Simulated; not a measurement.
Program: an electronic-structure code.

The input (input.yaml):

```yaml
crystal:
  lattice:
    - [0.0, 3.937, 3.937]
    - [3.937, 0.0, 3.937]
    - [3.937, 3.937, 0.0]
  atoms:
    - { symbol: Mg, position: [0.01102203, 0.05008274, -0.06603804] }
    - { symbol: O, position: [0.29956956, 0.23129826, 0.21572135] }
    - { symbol: Mg, position: [-0.01003081, -0.03213494, 0.50051815] }
    - { symbol: O, position: [0.27206996, 0.25546687, 0.65248449] }
    - { symbol: Mg, position: [-0.08609117, 0.38212195, 0.31810262] }
    - { symbol: O, position: [0.25218402, 0.76889777, 0.21125518] }
    - { symbol: Mg, position: [-0.01699786, 0.5509645, 0.48244995] }
    - { symbol: O, position: [0.28898535, 0.82217975, 0.66884252] }
    - { symbol: Mg, position: [0.48012959, -0.01686087, -0.00360316] }
    - { symbol: O, position: [0.75948059, 0.24641042, 0.23067259] }
    - { symbol: Mg, position: [0.52007433, 0.04036128, 0.42274871] }
    - { symbol: O, position: [0.73795549, 0.2882755, 0.71312077] }
    - { symbol: Mg, position: [0.50650186, 0.50709142, -0.00796927] }
    - { symbol: O, position: [0.71895823, 0.77601663, 0.22774631] }
    - { symbol: Mg, position: [0.47839173, 0.53793405, 0.49183554] }
    - { symbol: O, position: [0.68377917, 0.80366741, 0.72303103] }
    - { symbol: Au, position: [0.06572312, 0.53130784, 0.85625726], spin: 1.0 }
magnetization:
  spin_polarized: true
basis:
  ecutwfc: 420.0
kpoints:
  mp_grid: { grid: [2, 2, 2] }
hamiltonian:
  xc: lda
  pseudopotentials: { kind: paw, paw: { folder: soft_1 } }
scf:
  occupations: { method: fermi_dirac, width: 0.05 }
  lower_state_search: "off"
  max_iter: 54
md:
  timestep: 1
  n_steps: 25
  ensemble: nvt_langevin
  initial_velocities: maxwell_boltzmann
  seed: 54958
```

Command:

```bash
$ dft run input.yaml --threads 2 --pin off --max-ram 5120MiB --backend cpu --events-out ev --progress --plain --runs-dir out
```

Question: What happens when this is run?

Answer: The program refused the input.

```
Error: invalid value for `md.temperature`: is required — the nvt_* ensembles, npt_langevin and the maxwell_boltzmann velocity draw need a target temperature in K
```

Timing: a run of the LDA dynamics calculation behind this (17 atoms in its input) lasted 0.03 s of wall time on 2 threads of Arm Neoverse V1. The host was shared, so the time is rough. The program was a development build.
